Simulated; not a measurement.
# In2Se3: how settings move the results, part 2 of 4

The task, for In2Se3: relax the cell with several choices of functional.

DFT PBEsol, scalar-relativistic, plane waves, PAW for the base; runs at other levels say so in their headings and inputs. Earlier steps stand in the parts before. Steps at another level of theory say so in their titles or inputs.

### Step 4. Relaxing with functional PBEsol

input.yaml

```yaml
crystal:
  lattice:
    - [3.9754087609, 0.0, 0.0]
    - [1.986098734, 3.4440312671, 0.0]
    - [0.0164400351, 0.028333768, 9.864078364]
  atoms:
    - { symbol: In, position: [0.33315194, 0.33416877, 0.8103707] }
    - { symbol: In, position: [0.66684806, 0.66583123, 0.1896293] }
    - { symbol: Se, position: [0.0, 0.0, 0.0] }
    - { symbol: Se, position: [0.3334388, 0.33118431, 0.32365472] }
    - { symbol: Se, position: [0.6665612, 0.66881569, 0.67634528] }
basis:
  ecutwfc: 420
kpoints:
  mp_grid: { grid: [10, 10, 4] }
hamiltonian:
  xc: pbesol
scf:
  occupations: { method: gaussian, width: 0.01 }
output:
  forces: true
  stress: true
  eigenvalues: true
relax:
  adjacent_minimum: "off"
  f_tol: 0.01
  max_steps: 60
  cell: { stress_tol: 0.05 }
```

Run with:

```sh
$ dft run input.yaml --threads 1 --pin off --max-ram 2560MiB --backend cpu --events-out ev --progress --plain --runs-dir out
```

Standard output:

```text
Warning: RAYON_NUM_THREADS=1 ignored (pool sized by the plan → 1); use --threads N
Engine: dft, x86_64-unknown-linux-gnu
Pseudopotentials: kind: paw
Pseudopotential: In, paw, valence charge 13, recommended cutoff 420 eV (normal), In.paw
Pseudopotential: Se, paw, valence charge 16, recommended cutoff 420 eV (normal), Se.paw
Functional definition: PBEsol
  exchange = pbesol_x
  correlation = pbesol_c
Crystal: 5 atoms, lattice volume = 135.053 Å³
Basis set: ecut = 420 eV, 2667 PW (Γ), exchange–correlation on 54×54×144 points (8 copies of the dense FFT grid, shifted against one another)
Bands: 45, of which v1, the nominal top of the filled ones, is band 37 counted from 1 (36 counted from 0)
Symmetry: 2 space group operations
Space group: P-1 (ITA 2), of the structure as read, at distance tolerance 5.1e-5 Å
k-points: 204 of 400
Non-local potential: In, projectors of the file, l = 0: 2, l = 1: 2, l = 2: 2, l = 3: 2
Non-local potential: Se, projectors of the file, l = 0: 2, l = 1: 2, l = 2: 3, l = 3: 1
PAW form: soft (Blöchl's): semilocal exchange-correlation on the pseudo side does not see the compensation charge
PAW frozen core: In, regenerated for the run's functional, and the local potential with it (the file was generated under x = pbe(κ = 0.804, μ = 0.2195149727645171), c = pbe(β = 0.06672455060314922))
PAW frozen core: Se, regenerated for the run's functional, and the local potential with it (the file was generated under x = pbe(κ = 0.804, μ = 0.2195149727645171), c = pbe(β = 0.06672455060314922))
PAW one-centre angular grid: In, 590 points (default); XC on 64 Gauss nodes
PAW one-centre angular grid: Se, 590 points (default); XC on 64 Gauss nodes
Initial density: superposition of atomic densities (neutral atoms: chi_scale 0, normalization atom), corrected by the library's trained network
Initial wavefunctions: pseudopotential atomic-orbital guess
Functional: x = pbesol(κ = 0.804, μ = 0.12345679012345678), c = pbesol(β = 0.046)
SCF iter   1: F=—  HF=-27325.804024 eV  |F-HF|=—  |Δ(HF+E_count)|=         —  Δρ=3.59e-3  dr2=2.23e-2  ethr=1.77e-3  ⟨swp⟩=6.4  Hψ=35986  notcnv=0
preconditioner: auto → Resta (q_TF=auto, 2.468 Å⁻¹)  ε∞=3.4  [insulator: Δε(μ)=0.166 eV  Ē_g=13.819 eV  σ=0.010 eV  W_gap=1.00  n_scr=36 (ndim 8)  ℏωp=21.2 eV  f_vac=0.115  D(μ)=0.00/eV (n_scr^D=0)  ε∞_Penn≈3.4]
SCF iter   2: F=—  HF=-27325.795046 eV  |F-HF|=—  |Δ(HF+E_count)|=   8.98e-3  Δρ=1.62e-3  dr2=4.04e-3  ethr=3.01e-5  ⟨swp⟩=2.9  Hψ=18653  notcnv=0  defer=545
SCF iter   3: F=—  HF=-27325.794170 eV  |F-HF|=—  |Δ(HF+E_count)|=   8.76e-4  Δρ=4.14e-4  dr2=2.68e-4  ethr=5.46e-6  ⟨swp⟩=2.0  Hψ=14217  notcnv=0  defer=545
SCF iter   4: F=—  HF=-27325.794193 eV  |F-HF|=—  |Δ(HF+E_count)|=   2.30e-5  Δρ=1.62e-4  dr2=4.35e-5  ethr=3.63e-7  ⟨swp⟩=2.0  Hψ=10745  notcnv=0  defer=545
SCF iter   5: F=—  HF=-27325.794217 eV  |F-HF|=—  |Δ(HF+E_count)|=   2.39e-5  Δρ=4.98e-5  dr2=1.04e-5  ethr=5.87e-8  ⟨swp⟩=2.0  Hψ=10401  notcnv=0  defer=545
SCF iter   6: F=—  HF=-27325.794217 eV  |F-HF|=—  |Δ(HF+E_count)|=   2.81e-7  Δρ=1.99e-5  dr2=9.73e-7  ethr=1.41e-8  ⟨swp⟩=2.7  Hψ=14344  notcnv=0  defer=545
SCF iter   7: F=-27325.794217 eV  HF=-27325.794217 eV  |F-HF|=3.82e-8  |Δ(HF+E_count)|=   4.50e-7  Δρ=5.91e-6  dr2=6.18e-8  ethr=1.35e-10  ⟨swp⟩=8.0  Hψ=48107  notcnv=0
SCF 1 converged in 7 iterations: F = -27325.794217 eV  dr2 = 6.18e-8
relax step   1: F+E_penalty+E_count = -27325.79421749 eV  Δ(F+E_penalty+E_count) = +0.000e0 eV  max|allowed force component| = 1.188e-1 eV/Å  Δτ_max = 0.0000 Å  P = -1.010 GPa  Ω = 135.053 Å³  (7 SCF iters, dr2 threshold 1.00e-7 eV, accepted)
Crystal: 5 atoms, lattice volume = 129.848 Å³
Basis set: ecut = 420 eV, 2561 PW (Γ), exchange–correlation on 54×54×144 points (8 copies of the dense FFT grid, shifted against one another)
Initial density: handed on by an earlier stage of this run
Initial wavefunctions: those handed on with the density
iter 1 solved again at ethr=3.27e-5 eV; its pass at ethr=3.10e-3 eV (dr2=2.42e-2 eV) is discarded
SCF iter   1: F=—  HF=-27325.807117 eV  |F-HF|=—  |Δ(HF+E_count)|=         —  Δρ=3.11e-3  dr2=2.40e-2  ethr=3.27e-5  ⟨swp⟩=3.0  Hψ=43458  notcnv=0
preconditioner: auto → Resta (q_TF=auto, 2.484 Å⁻¹)  ε∞=3.4  [insulator: Δε(μ)=0.084 eV  Ē_g=13.982 eV  σ=0.010 eV  W_gap=1.00  n_scr=36 (ndim 8)  ℏωp=21.6 eV  f_vac=0.095  D(μ)=0.00/eV (n_scr^D=0)  ε∞_Penn≈3.4]
SCF iter   2: F=—  HF=-27325.801069 eV  |F-HF|=—  |Δ(HF+E_count)|=   6.05e-3  Δρ=1.22e-3  dr2=2.99e-3  ethr=3.24e-5  ⟨swp⟩=3.0  Hψ=12699  notcnv=0
SCF iter   3: F=—  HF=-27325.800232 eV  |F-HF|=—  |Δ(HF+E_count)|=   8.37e-4  Δρ=5.34e-4  dr2=5.97e-4  ethr=4.05e-6  ⟨swp⟩=2.4  Hψ=12495  notcnv=0  defer=1
SCF iter   4: F=—  HF=-27325.800106 eV  |F-HF|=—  |Δ(HF+E_count)|=   1.26e-4  Δρ=1.65e-4  dr2=7.33e-5  ethr=8.07e-7  ⟨swp⟩=2.7  Hψ=16837  notcnv=0  defer=1
SCF iter   5: F=—  HF=-27325.800104 eV  |F-HF|=—  |Δ(HF+E_count)|=   2.32e-6  Δρ=5.82e-5  dr2=8.17e-6  ethr=9.91e-8  ⟨swp⟩=2.0  Hψ=16726  notcnv=0  defer=1
SCF iter   6: F=—  HF=-27325.800106 eV  |F-HF|=—  |Δ(HF+E_count)|=   1.63e-6  Δρ=2.27e-5  dr2=1.02e-6  ethr=1.10e-8  ⟨swp⟩=2.0  Hψ=16724  notcnv=0  defer=1
SCF iter   7: F=-27325.800107 eV  HF=-27325.800107 eV  |F-HF|=1.42e-7  |Δ(HF+E_count)|=   1.60e-6  Δρ=7.85e-6  dr2=1.26e-7  ethr=6.76e-10  ⟨swp⟩=5.3  Hψ=39495  notcnv=0
SCF 2 converged in 7 iterations: F = -27325.800107 eV  dr2 = 1.26e-7
relax step   2: F+E_penalty+E_count = -27325.80010738 eV  Δ(F+E_penalty+E_count) = -5.890e-3 eV  max|allowed force component| = 1.578e-1 eV/Å  Δτ_max = 0.0325 Å  P = +0.646 GPa  Ω = 129.848 Å³  energy of the carried Pulay correction = +9.920e-4 eV  (7 SCF iters, dr2 threshold 5.00e-7 eV, accepted)
Crystal: 5 atoms, lattice volume = 131.282 Å³
Basis set: ecut = 420 eV, 2589 PW (Γ), exchange–correlation on 54×54×144 points (8 copies of the dense FFT grid, shifted against one another)
iter 1 solved again at ethr=7.20e-6 eV; its pass at ethr=3.10e-3 eV (dr2=5.33e-3 eV) is discarded
SCF iter   1: F=—  HF=-27325.808980 eV  |F-HF|=—  |Δ(HF+E_count)|=         —  Δρ=2.00e-3  dr2=5.29e-3  ethr=7.20e-6  ⟨swp⟩=3.0  Hψ=45951  notcnv=0
preconditioner: auto → Resta (q_TF=auto, 2.480 Å⁻¹)  ε∞=3.4  [insulator: Δε(μ)=0.127 eV  Ē_g=13.899 eV  σ=0.010 eV  W_gap=1.00  n_scr=36 (ndim 8)  ℏωp=21.5 eV  f_vac=0.096  D(μ)=0.00/eV (n_scr^D=0)  ε∞_Penn≈3.4]
SCF iter   2: F=—  HF=-27325.807511 eV  |F-HF|=—  |Δ(HF+E_count)|=   1.47e-3  Δρ=7.30e-4  dr2=5.53e-4  ethr=7.14e-6  ⟨swp⟩=2.5  Hψ=15517  notcnv=0
SCF iter   3: F=—  HF=-27325.807354 eV  |F-HF|=—  |Δ(HF+E_count)|=   1.56e-4  Δρ=3.00e-4  dr2=1.22e-4  ethr=7.48e-7  ⟨swp⟩=2.0  Hψ=14410  notcnv=0
SCF iter   4: F=—  HF=-27325.807331 eV  |F-HF|=—  |Δ(HF+E_count)|=   2.37e-5  Δρ=7.35e-5  dr2=1.84e-5  ethr=1.65e-7  ⟨swp⟩=3.0  Hψ=16743  notcnv=0
SCF iter   5: F=—  HF=-27325.807327 eV  |F-HF|=—  |Δ(HF+E_count)|=   3.43e-6  Δρ=2.04e-5  dr2=7.71e-7  ethr=2.48e-8  ⟨swp⟩=2.0  Hψ=16728  notcnv=0
SCF iter   6: F=-27325.807327 eV  HF=-27325.807327 eV  |F-HF|=8.24e-8  |Δ(HF+E_count)|=   1.18e-8  Δρ=9.16e-6  dr2=1.13e-7  ethr=6.76e-10  ⟨swp⟩=5.6  Hψ=39788  notcnv=0
SCF 3 converged in 6 iterations: F = -27325.807327 eV  dr2 = 1.13e-7
relax step   3: F+E_penalty+E_count = -27325.80732726 eV  Δ(F+E_penalty+E_count) = -7.220e-3 eV  max|allowed force component| = 6.111e-3 eV/Å  Δτ_max = 0.0231 Å  P = -0.065 GPa  Ω = 131.282 Å³  energy of the carried Pulay correction = +7.122e-4 eV  (6 SCF iters, dr2 threshold 5.00e-7 eV, accepted)
[... 10 lines left out ...]
relax step   4: F+E_penalty+E_count = -27325.80803252 eV  Δ(F+E_penalty+E_count) = -7.053e-4 eV  max|allowed force component| = 5.661e-3 eV/Å  Δτ_max = 0.0101 Å  P = -0.034 GPa  Ω = 130.808 Å³  energy of the carried Pulay correction = +8.042e-4 eV  (5 SCF iters, dr2 threshold 1.17e-7 eV, accepted)
[... 11 lines left out ...]
relax step   5: F+E_penalty+E_count = -27325.80811858 eV  Δ(F+E_penalty+E_count) = -8.606e-5 eV  max|allowed force component| = 4.016e-2 eV/Å  Δτ_max = 0.0153 Å  P = -0.167 GPa  Ω = 130.478 Å³  energy of the carried Pulay correction = +8.686e-4 eV  (7 SCF iters, dr2 threshold 1.65e-8 eV, accepted)
[... 11 lines left out ...]
relax step   6: F+E_penalty+E_count = -27325.80879417 eV  Δ(F+E_penalty+E_count) = -6.756e-4 eV  max|allowed force component| = 1.815e-2 eV/Å  Δτ_max = 0.0216 Å  P = +0.035 GPa  Ω = 129.321 Å³  energy of the carried Pulay correction = +1.096e-3 eV  (6 SCF iters, dr2 threshold 1.12e-7 eV, accepted)
[... 11 lines left out ...]
relax step   7: F+E_penalty+E_count = -27325.80904173 eV  Δ(F+E_penalty+E_count) = -2.476e-4 eV  max|allowed force component| = 1.300e-2 eV/Å  Δτ_max = 0.0094 Å  P = +0.032 GPa  Ω = 128.961 Å³  energy of the carried Pulay correction = +1.168e-3 eV  (6 SCF iters, dr2 threshold 2.06e-8 eV, accepted)
[... 14 lines left out ...]
relax step   8: F+E_penalty+E_count = -27325.79378202 eV  Δ(F+E_penalty+E_count) = +1.526e-2 eV  max|allowed force component| = 5.828e-2 eV/Å  Δτ_max = 0.1162 Å  P = +0.278 GPa  Ω = 124.581 Å³  energy of the carried Pulay correction = +2.066e-3 eV  (9 SCF iters, dr2 threshold 1.06e-8 eV, rejected (line search))
[... 14 lines left out ...]
relax step   9: F+E_penalty+E_count = -27325.80910809 eV  Δ(F+E_penalty+E_count) = -6.637e-5 eV  max|allowed force component| = 1.862e-3 eV/Å  Δτ_max = 0.0049 Å  P = -0.009 GPa  Ω = 128.859 Å³  energy of the carried Pulay correction = +1.188e-3 eV  (10 SCF iters, accepted)
Basis set: ecut = 420 eV, 2555 PW (Γ), exchange–correlation on 54×54×128 points (8 copies of the dense FFT grid, shifted against one another)
Initial wavefunctions: pseudopotential atomic-orbital guess (no wavefunctions were taken with the density)
iter 1 solved again at ethr=2.00e-7 eV; its pass at ethr=3.10e-3 eV (dr2=1.48e-4 eV) is discarded
SCF iter   1: F=—  HF=-27325.807952 eV  |F-HF|=—  |Δ(HF+E_count)|=         —  Δρ=6.20e-5  dr2=8.41e-7  ethr=2.00e-7  ⟨swp⟩=3.2  Hψ=56367  notcnv=0
preconditioner: auto → LDOS  [metal: Δε(μ)=0.001 eV  Ē_g=13.913 eV  σ=0.010 eV  W_gap=0.05  n_scr=36 (ndim 8)  ℏωp=21.7 eV  f_vac=0.071  D(μ)=1.69/eV (n_scr^D=4)  β→1.0]
SCF iter   2: F=—  HF=-27325.807961 eV  |F-HF|=—  |Δ(HF+E_count)|=   9.28e-6  Δρ=2.08e-5  dr2=3.75e-7  ethr=1.14e-9  ⟨swp⟩=2.0  Hψ=16731  notcnv=0
SCF iter   3: F=—  HF=-27325.807961 eV  |F-HF|=—  |Δ(HF+E_count)|=   3.28e-7  Δρ=4.86e-6  dr2=1.87e-8  ethr=5.07e-10  ⟨swp⟩=2.0  Hψ=16731  notcnv=0
SCF iter   4: F=—  HF=-27325.807961 eV  |F-HF|=—  |Δ(HF+E_count)|=   1.34e-8  Δρ=7.77e-7  dr2=7.47e-10  ethr=2.53e-11  ⟨swp⟩=2.0  Hψ=16731  notcnv=0
SCF iter   5: F=—  HF=-27325.807961 eV  |F-HF|=—  |Δ(HF+E_count)|=  2.76e-10  Δρ=2.02e-7  dr2=7.27e-11  ethr=1.01e-12  ⟨swp⟩=2.0  Hψ=15711  notcnv=0
SCF iter   6: F=-27325.807961 eV  HF=-27325.807961 eV  |F-HF|=7.28e-12  |Δ(HF+E_count)|=  7.28e-12  Δρ=3.64e-8  dr2=1.91e-12  ethr=1.00e-12  ⟨swp⟩=4.0  Hψ=32251  notcnv=0
SCF 10 converged in 6 iterations: F = -27325.807961 eV  dr2 = 1.91e-12
relax step  10: F+E_penalty+E_count = -27325.80796088 eV  Δ(F+E_penalty+E_count) = +1.147e-3 eV  max|allowed force component| = 1.754e-3 eV/Å  Δτ_max = 0.0000 Å  P = -0.010 GPa  Ω = 128.859 Å³  stress off target by 1.21e-2 GPa  SCF on the basis re-selected at this cell (its energy is not comparable with the rows above)  (6 SCF iters)
basis re-selected at this cell: Δ(F+E_penalty+E_count) = +1.147e-3 eV, ΔP = -0.001 GPa vs the last step (what re-selecting the basis moved, of the pressure what is left beyond the Pulay correction that the steps carried, after the strain that the cell walked since its last selection, with what the two solves' SCF thresholds leave and, on support functions, any second-order correction that the steps lacked; it is no measure of the basis error at this ecutwfc). The dense FFT grid was sized anew with the basis: this SCF ran on 27×27×64 points, the steps before it on 27×27×72, so part of this shift can come from that change (see relax.cell in the input reference). This SCF's stress stands 1.21e-2 GPa from its target on what of the cell is left free (relax.cell.stress_tol is 5.00e-2 GPa) and its largest allowed force component is 1.75e-3 eV/Å (relax.f_tol is 1.00e-2 eV/Å): within both
SCF converged after 6 iterations
Free energy (F): -27325.807961 eV
Harris-Foulkes:  -27325.807961 eV  (|F-HF|=7.28e-12)
Internal energy: -27325.807876 eV  (E = F + TS)
E sigma→0 (E₀):  -27325.807919 eV
Entropy (-TS):   -0.000085 eV (-0.017 meV/atom)
Fermi energy:    7.694248 eV
--- Per-component energies (eV) ---
  E_band       = -1228.716811
  E_kinetic    = 843.283007
  E_local      = -10101.419881  (includes V_loc(G=0)·N_el)
  E_nonlocal   = -1039.152797
  E_hartree    = 4759.381303
  E_xc         = -735.742636
  E_vxc        = -492.712231  (∫ρ·V_xc dr)
  E_paw        = -13775.146037  (= ΣΔE_a)
  E_vpaw       = 42.524290  (= ΣTr[D̂ρ^β])
  E_aug_tail   = -0.001767  (compensation charges beyond the density's cutoff)
  E_ewald      = -7280.506225
  E_core_change = 3.497156  (= ΣΔE_core)
  E_smearing   = -0.000085  (= −TS)
  E_closure    = 0.000000  (closes the sum)
  Σ components = -27325.807961   (vs F -27325.807961, Δ=0.00e0)
--- Forces (eV/Å), atoms counted from 1 ---
  atom   1  In    -0.00008636    -0.00006101    -0.00175383
  atom   2  In     0.00008636     0.00006101     0.00175383
  atom   3  Se     0.00000000     0.00000000     0.00000000
  atom   4  Se     0.00022212     0.00038301    -0.00029062
  atom   5  Se    -0.00022212    -0.00038301     0.00029062
  max |Σ_I F_I| component: 0.00e0 eV/Å
--- Stress (GPa, compression-positive) ---
       -0.011396      -0.000824      -0.000322
       -0.000824      -0.009323      -0.001180
       -0.000322      -0.001180      -0.010757
  P = ⅓ Tr σ = -0.0105 GPa (-0.105 kbar)
--- Band table (eV; the first three rows and the last of 204) ---
  k-point 0: bands = ["-39.2263", "-39.2263", "-39.2147", "-39.2146", "-39.2090", "-38.9784", "-38.9784", "-38.9784", "-38.9784", "-38.9568", "-38.9567", "-38.9567", "-38.9566", "-38.9482", "-38.9481", "-6.3080", "-6.3080", "-6.2940", "-6.2940", "-6.2841", "-6.2832", "-6.1970", "-6.1970", "-6.1849", "-6.1848", "-5.6024", "-4.8345", "-4.5027", "2.3903", "3.9628", "7.0436", "7.0442", "7.2788", "7.2827", "7.5226", "7.5260", "7.5425", "8.5492", "10.6852", "10.7603", "12.6969", "12.6978", "13.3140", "13.8631", "13.8653"]
  k-point 1: bands = ["-39.2263", "-39.2263", "-39.2147", "-39.2146", "-39.2090", "-38.9784", "-38.9784", "-38.9784", "-38.9784", "-38.9568", "-38.9567", "-38.9567", "-38.9566", "-38.9482", "-38.9481", "-6.3081", "-6.3081", "-6.2939", "-6.2939", "-6.2844", "-6.2830", "-6.1970", "-6.1970", "-6.1849", "-6.1848", "-5.5719", "-4.9561", "-4.4025", "2.2332", "4.3115", "6.8958", "7.0274", "7.0287", "7.3239", "7.3267", "7.4937", "7.4965", "9.1904", "10.5581", "10.7152", "12.6532", "12.6538", "13.3961", "13.9584", "13.9592"]
  k-point 2: bands = ["-39.2263", "-39.2263", "-39.2147", "-39.2146", "-39.2090", "-38.9784", "-38.9784", "-38.9784", "-38.9784", "-38.9568", "-38.9567", "-38.9567", "-38.9566", "-38.9482", "-38.9481", "-6.3082", "-6.3082", "-6.2938", "-6.2938", "-6.2846", "-6.2830", "-6.1970", "-6.1970", "-6.1849", "-6.1848", "-5.5343", "-5.0553", "-4.3318", "2.1071", "4.7174", "6.3546", "7.0140", "7.0158", "7.3983", "7.4012", "7.4317", "7.4350", "9.8324", "10.2196", "10.6857", "12.6134", "12.6151", "13.4964", "14.0518", "14.0522"]
  k-point 203: bands = ["-39.2263", "-39.2260", "-39.2147", "-39.2147", "-39.2088", "-38.9784", "-38.9784", "-38.9781", "-38.9781", "-38.9568", "-38.9568", "-38.9567", "-38.9566", "-38.9480", "-38.9479", "-6.7325", "-6.6087", "-6.2889", "-6.2647", "-6.2565", "-6.2323", "-6.1838", "-6.1623", "-6.1371", "-6.1326", "-4.4349", "-3.7149", "-3.5029", "1.6363", "2.6697", "3.4735", "5.2411", "5.3195", "5.5028", "6.1645", "7.3859", "7.5328", "8.2195", "10.0315", "11.1125", "13.1720", "13.2276", "13.5215", "13.7362", "15.5816"]
--- Relaxed structure (9 steps of the walk, 8 accepted, 1 SCFs on fresh bases) ---
  F+E_penalty+E_count = -27325.80796088 eV   max|allowed force component| = 1.754e-3 eV/Å   (the final SCF, on the basis selected at the relaxed cell)
  cell:  # Å, volume = 128.8585 Å³
    - [3.947355502935658, 0.0009323557034933323, -0.0016173954379639986]
    - [1.972891166906754, 3.4189862196146374, -0.0032805713399278943]
    - [0.012317466648108389, 0.021046163365288643, 9.549218607508834]
  atoms:
    - { symbol: In, position: [0.3333633004865631, 0.33420547954833707, 0.8065700861362505] }
    - { symbol: In, position: [0.6666366995134373, 0.6657945204516631, 0.19342991386374989] }
    - { symbol: Se, position: [0.0, 0.0, 0.0] }
    - { symbol: Se, position: [0.3332956894430521, 0.3318615530487277, 0.3337044279684124] }
    - { symbol: Se, position: [0.6667043105569482, 0.6681384469512721, 0.666295572031588] }
```

Wall time 11 min (1 thread of Intel Xeon at 2.70GHz, shared host); peak memory 1.1 GiB.

The steps of the relaxation:

```
step  energy from step 1 (eV/cell)  largest force component (eV/Å)  pressure (GPa)  volume (Å³)
   1                        0.0000                          0.1188           -1.01       135.05
   2                       -0.0059                          0.1578            0.65       129.85
   3                       -0.0131                          0.0061           -0.07       131.28
   4                       -0.0138                          0.0057           -0.03       130.81
   5                       -0.0139                          0.0402           -0.17       130.48
   6                       -0.0146                          0.0182            0.03       129.32
   7                       -0.0148                          0.0130            0.03       128.96
   8                        0.0004                          0.0583            0.28       124.58
   9                       -0.0149                          0.0019           -0.01       128.86
  10                       -0.0137                          0.0018           -0.01       128.86
```

Step 1 is the start. Step 10 repeats the geometry before it on a plane-wave basis chosen anew for that cell, so its energy need not be comparable with the rows above. Step 8 was tried and not accepted.

|  | before | after | change |
| --- | --- | --- | --- |
| a (Å) | 3.975 | 3.947 | -0.7 % |
| b (Å) | 3.976 | 3.947 | -0.7 % |
| c (Å) | 9.864 | 9.549 | -3.2 % |
| α (°) | 89.81 | 89.90 | +0.1 % |
| β (°) | 89.90 | 89.95 | +0.1 % |
| γ (°) | 60.03 | 60.00 | 0.0 % |
| volume (Å³/atom) | 27.01 | 25.77 | -4.6 % |
| shortest distance (Å) | 2.649 | 2.643 | -0.2 % |
| space group (0.01 Å) | P-1 | P-1 | same |

The run keeps the 2 symmetry operations of the start, so it could not have lowered the symmetry.

Read-out: -5465.1616 eV/atom at zero smearing, volume 25.77 Å³/atom and no gap on the mesh.

(Part 2 of 4 ends here.)
